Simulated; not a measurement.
# Molecular dynamics of LuTlTe₂

input.yaml

```yaml
crystal:
  lattice:
    - [-4.44672, -2.567315, 8.266047]
    - [4.44672, -2.567315, 8.266047]
    - [0.0, 5.13463, 8.266047]
  atoms:
    - { symbol: Lu, position: [0.47774993, 0.45846083, 0.48702786] }
    - { symbol: Tl, position: [0.01925136, -0.06382169, 0.03142326] }
    - { symbol: Te, position: [0.9294481, 0.69661244, 0.68554083] }
    - { symbol: Te, position: [0.32400707, 0.25258209, 0.13915403] }
    - { symbol: Lu, position: [0.06504803, -0.01659927, 0.47500578] }
    - { symbol: Tl, position: [0.51458689, 0.4948191, 0.02352261] }
    - { symbol: Te, position: [0.36205268, 0.20522363, 0.7314502] }
    - { symbol: Te, position: [0.73441184, 0.67405125, 0.2545782] }
    - { symbol: Lu, position: [0.06388697, 0.44338933, -0.00365715] }
    - { symbol: Tl, position: [0.54677482, -0.02805343, 0.43897946] }
    - { symbol: Te, position: [0.27133888, 0.81833427, 0.19011996] }
    - { symbol: Te, position: [0.83598044, 0.19252004, 0.71530247] }
    - { symbol: Lu, position: [0.60040397, -0.07995406, -0.02836472] }
    - { symbol: Tl, position: [0.05702301, 0.42257805, 0.4580468] }
    - { symbol: Te, position: [0.82933557, 0.2339743, 0.25504492] }
    - { symbol: Te, position: [0.32433592, 0.70727057, 0.69087692] }
basis:
  ecutwfc: 420.0
kpoints:
  mp_grid: { grid: [2, 2, 2] }
hamiltonian:
  xc: pbe
scf:
  occupations: { method: fermi_dirac, width: 0.24 }
  lower_state_search: "off"
md:
  timestep: 3
  n_steps: 110
  ensemble: npt_langevin
  temperature: 1960.0
  initial_velocities: maxwell_boltzmann
  seed: 706524
  friction: 0.005
  pressure: 20.0
  fix_cell: [shape]
```

Run as:

```bash
$ dft run input.yaml --threads 4 --pin off --max-ram 10240MiB --backend cpu --events-out ev --progress --plain --runs-dir out
```

It goes on from the last frame of an earlier run, with new velocities.

Output, in part (step lines):

```
md step     0: t =     0.00 fs  T =  1837.5 K  F+E_penalty+E_count = -160557.75477029 eV  E_kin = 3.800244 eV  conserved = -160484.34661669 eV  P_inst = 2.4123 GPa  V = 566.1977 Å³  selection 1  (11 SCF iters)
md step     1: t =     3.00 fs  T =  1711.0 K  F+E_penalty+E_count = -160557.65184014 eV  E_kin = 3.538547 eV  conserved = -160484.34613065 eV  P_inst = 2.4275 GPa  V = 566.1153 Å³  selection 1  (10 SCF iters)
md step     2: t =     6.00 fs  T =  1711.7 K  F+E_penalty+E_count = -160557.55229249 eV  E_kin = 3.540119 eV  conserved = -160484.34606311 eV  P_inst = 2.5125 GPa  V = 565.7097 Å³  selection 1  (9 SCF iters)
md step     3: t =     9.00 fs  T =  1727.0 K  F+E_penalty+E_count = -160557.45945694 eV  E_kin = 3.571667 eV  conserved = -160484.34579980 eV  P_inst = 2.6271 GPa  V = 564.8261 Å³  selection 1  (10 SCF iters)
md step     4: t =    12.00 fs  T =  1835.0 K  F+E_penalty+E_count = -160557.39900143 eV  E_kin = 3.795042 eV  conserved = -160484.34590519 eV  P_inst = 2.7727 GPa  V = 563.6175 Å³  selection 1  (10 SCF iters)
md step     5: t =    15.00 fs  T =  1858.4 K  F+E_penalty+E_count = -160557.34963898 eV  E_kin = 3.843387 eV  conserved = -160484.34638253 eV  P_inst = 2.9094 GPa  V = 562.0058 Å³  selection 1  (7 SCF iters)
md step     6: t =    18.00 fs  T =  1849.2 K  F+E_penalty+E_count = -160557.29073277 eV  E_kin = 3.824359 eV  conserved = -160484.34657926 eV  P_inst = 3.0892 GPa  V = 559.7975 Å³  selection 1  (7 SCF iters)
md step     7: t =    21.00 fs  T =  1889.4 K  F+E_penalty+E_count = -160557.24414460 eV  E_kin = 3.907595 eV  conserved = -160484.34692721 eV  P_inst = 3.3233 GPa  V = 557.0179 Å³  selection 1  (7 SCF iters)
[... lines left out ...]
```

The steps, from the saved trajectory:

```tsv
time (fs)	T (K)	potential energy less start (eV)	conserved less start (meV/atom)	P (GPa)	volume (Å³)
0	1838	0.000	0.00	2.4	566.2
9	1727	0.295	0.05	2.6	564.8
18	1849	0.464	0.00	3.1	559.8
27	1552	0.570	-0.07	3.7	550.6
36	1448	0.653	-0.09	4.5	539.9
45	1650	0.862	-0.04	5.6	527.3
54	1820	1.111	-0.11	7.0	513.1
63	2243	1.360	-0.18	8.6	498.0
72	2678	1.625	-0.31	10.4	482.5
81	2968	2.218	-0.41	12.6	466.0
90	3094	3.217	-0.53	15.2	449.2
99	3326	4.689	-0.51	18.6	433.3
108	3564	6.560	-0.39	22.4	418.4
117	3375	8.419	-0.21	26.1	405.7
126	3442	9.921	-0.16	29.3	395.1
135	3609	11.195	-0.18	32.0	386.1
144	3596	12.159	0.00	34.1	378.9
153	3487	12.755	-0.02	35.1	373.9
162	3760	13.135	-0.16	35.8	370.1
171	3696	13.355	-0.14	35.8	368.1
180	3528	13.532	-0.16	35.4	368.2
189	3291	13.689	-0.02	34.7	370.5
198	2899	13.541	0.18	33.6	374.2
207	2494	12.843	0.34	31.8	379.5
216	2370	11.148	0.21	29.0	386.2
225	2605	9.079	0.02	26.1	394.0
234	3121	7.125	-0.13	23.4	402.3
243	3121	5.547	-0.07	20.7	410.4
252	2896	4.460	0.02	18.4	418.3
261	3041	3.765	0.07	16.7	426.4
270	2729	3.387	0.15	15.1	434.2
279	2592	3.192	0.20	13.9	441.5
288	2789	3.120	0.18	13.3	448.1
297	2454	3.162	0.24	12.7	453.9
306	1927	3.292	0.28	12.4	457.6
315	1539	3.374	0.33	12.3	459.8
324	1537	3.254	0.33	12.2	461.5
```

The run went to its last step. The conserved energy stayed within 0.54 meV per atom of its start (net change 0.31 meV per atom), so the integration is sound. The mean temperature of the second half is 38 % above the set value. A run of 0.33 ps of so small a system gives no equilibrium averages. Limits of this set-up: coarse k mesh. The cell's volume went from 566 to 462 Å³.

Mean squared displacements from the first frame to the last, about the centre of mass, the cell's change included: Lu 0.55 Å², Tl 0.47 Å², Te 0.74 Å².

Last frame:

```xyz
16
Lattice="-4.1559 -2.3994 7.7254 4.1559 -2.3994 7.7254 0.0000 4.7988 7.7254" Properties=species:S:1:pos:R:3
Lu -0.422 -0.393 11.120
Tl -0.431 0.253 -0.273
Te -0.178 0.153 17.609
Te -0.298 -0.181 5.051
Lu -0.484 2.055 3.405
Tl -0.670 -2.873 7.343
Te 0.246 2.142 10.195
Te 0.316 -2.502 13.214
Lu 2.374 -1.035 4.119
Tl -2.231 1.163 7.661
Te 1.648 -1.456 9.565
Te -2.935 1.342 12.927
Lu -2.219 -1.189 3.572
Tl 1.503 0.805 7.241
Te -2.390 -1.140 9.366
Te 1.315 1.276 12.987
```

Run time: 22 min on 4 threads of AMD EPYC 7B13 (Zen 3), on a shared host, peak memory 3 GiB.
